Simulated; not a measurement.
# k/2H: the cell at several levels of theory

Cell and atoms of k/2H built on the 2H bulk host prototype are relaxed in turn with PBE-D3(BJ) and r2SCAN+rVV10. This is a trial cell built on a prototype, not taken from a measured structure, and it needn't be the compound's ground state.

Code: an electronic-structure code. PAW datasets, plane waves, zero pressure. Spin-unpolarised throughout. Whether this structure exists isn't addressed.

### Step 1. The system as given

This is the cell as the run starts from it, not yet at rest; its lengths are not the crystal's.

It is hexagonal, P6_3/mmc (No. 194); a = 3.262 Å, c = 13.670 Å in the conventional setting, 20.99 Å³ an atom. W has 6 S at 2.47 Å; S has 3 W at 2.47 Å.

Structure file:

```cif
data_structure
_symmetry_space_group_name_H-M 'P6_3/mmc'
_symmetry_Int_Tables_number 194
_cell_length_a 3.2619
_cell_length_b 3.2619
_cell_length_c 13.6702
_cell_angle_alpha 90.000
_cell_angle_beta 90.000
_cell_angle_gamma 120.000
_cell_volume 125.96
loop_
_atom_site_label
_atom_site_type_symbol
_atom_site_symmetry_multiplicity
_atom_site_Wyckoff_symbol
_atom_site_fract_x
_atom_site_fract_y
_atom_site_fract_z
_atom_site_occupancy
W1 W 2 d 0.66667 0.33333 0.25000 1
S1 S 4 f 0.66667 0.33333 0.63308 1
```

### Step 2. Relaxing with PBE-D3(BJ)

Input file input.yaml:

```yaml
crystal:
  lattice:
    - [3.26188674, 0.0, 0.0]
    - [-1.63094337, 2.82487678, 0.0]
    - [0.0, 0.0, 13.67018405]
  atoms:
    - { symbol: W, position: [0.66666667, 0.33333333, 0.25] }
    - { symbol: W, position: [0.33333333, 0.66666667, 0.75] }
    - { symbol: S, position: [0.66666667, 0.33333333, 0.633082] }
    - { symbol: S, position: [0.33333333, 0.66666667, 0.366918] }
    - { symbol: S, position: [0.66666667, 0.33333333, 0.866918] }
    - { symbol: S, position: [0.33333333, 0.66666667, 0.133082] }
kpoints:
  mp_grid: { grid: [12, 12, 2] }
hamiltonian:
  xc: pbe
  dispersion: d3bj
scf:
  occupations: { method: fermi_dirac, width: 0.02 }
relax:
  f_tol: 0.005
  cell: {}
```

Command:

```console
> dft run input.yaml --threads 2 --pin off --max-ram 29491MiB --backend cpu --events-out ev --progress --plain --runs-dir out
```

The runs that follow: Relaxation with r2SCAN+rVV10.

What does the calculation give? Wanted: for each run, a; c; volume; space group; SCF geometries.

The runs gave:

```
       level  a (Å)   c (Å)  volume (Å³/atom)  space group  SCF geometries
  PBE-D3(BJ)  3.154  12.148            17.443     P6_3/mmc               7
r2SCAN+rVV10  3.170  12.491            18.117     P6_3/mmc               6
```

What this shows: From the start to the first minimum the volume moved by -16.9 %. The volume runs from PBE-D3(BJ) (least) to r2SCAN+rVV10 (most), a spread of 3.9 %, or 1.3 % in length if all axes shared it alike. A measured a is 3.1532 Å (quoted in “Random anion distribution in MSxSe2−x (M = Mo, W) crystals and nanosheets”, 2018, pmc:9078701); the misses are PBE-D3(BJ) +0.0 %, r2SCAN+rVV10 +0.5 %. A measured c is 12.32 Å (quoted in “Pressure coefficients for direct optical transitions in MoS2, MoSe2, WS2, and WSe2 crystals and semiconductor to metal transitions”, 2016, pmc:4877596); the misses are PBE-D3(BJ) -1.4 %, r2SCAN+rVV10 +1.4 %. 2 values of this kind are on record (12.32 to 12.323 Å); this one was drawn at random. The calculation is for a static lattice, without the thermal expansion and zero-point motion that a measured cell holds.

**Sources of the measured values.**

From “Random anion distribution in MSxSe2−x (M = Mo, W) crystals and nanosheets”, 2018, pmc:9078701, for a bulk crystal of WS2: lattice constant a 3.1532 ± 0.0004 Å.

“Pressure coefficients for direct optical transitions in MoS2, MoSe2, WS2, and WSe2 crystals and semiconductor to metal transitions”, 2016, pmc:4877596 quotes, for a bulk crystal of WS2: lattice constant c 12.32 Å.

Wall time of the runs with 6 atoms in the input: PBE-D3(BJ) relaxation, 20 s; r2SCAN+rVV10 relaxation, 59 s. They ran on 2 threads of AMD EPYC 7R13 (Zen 3). This isn't a like-for-like benchmark. The machines were shared with other jobs. The program was a development build.
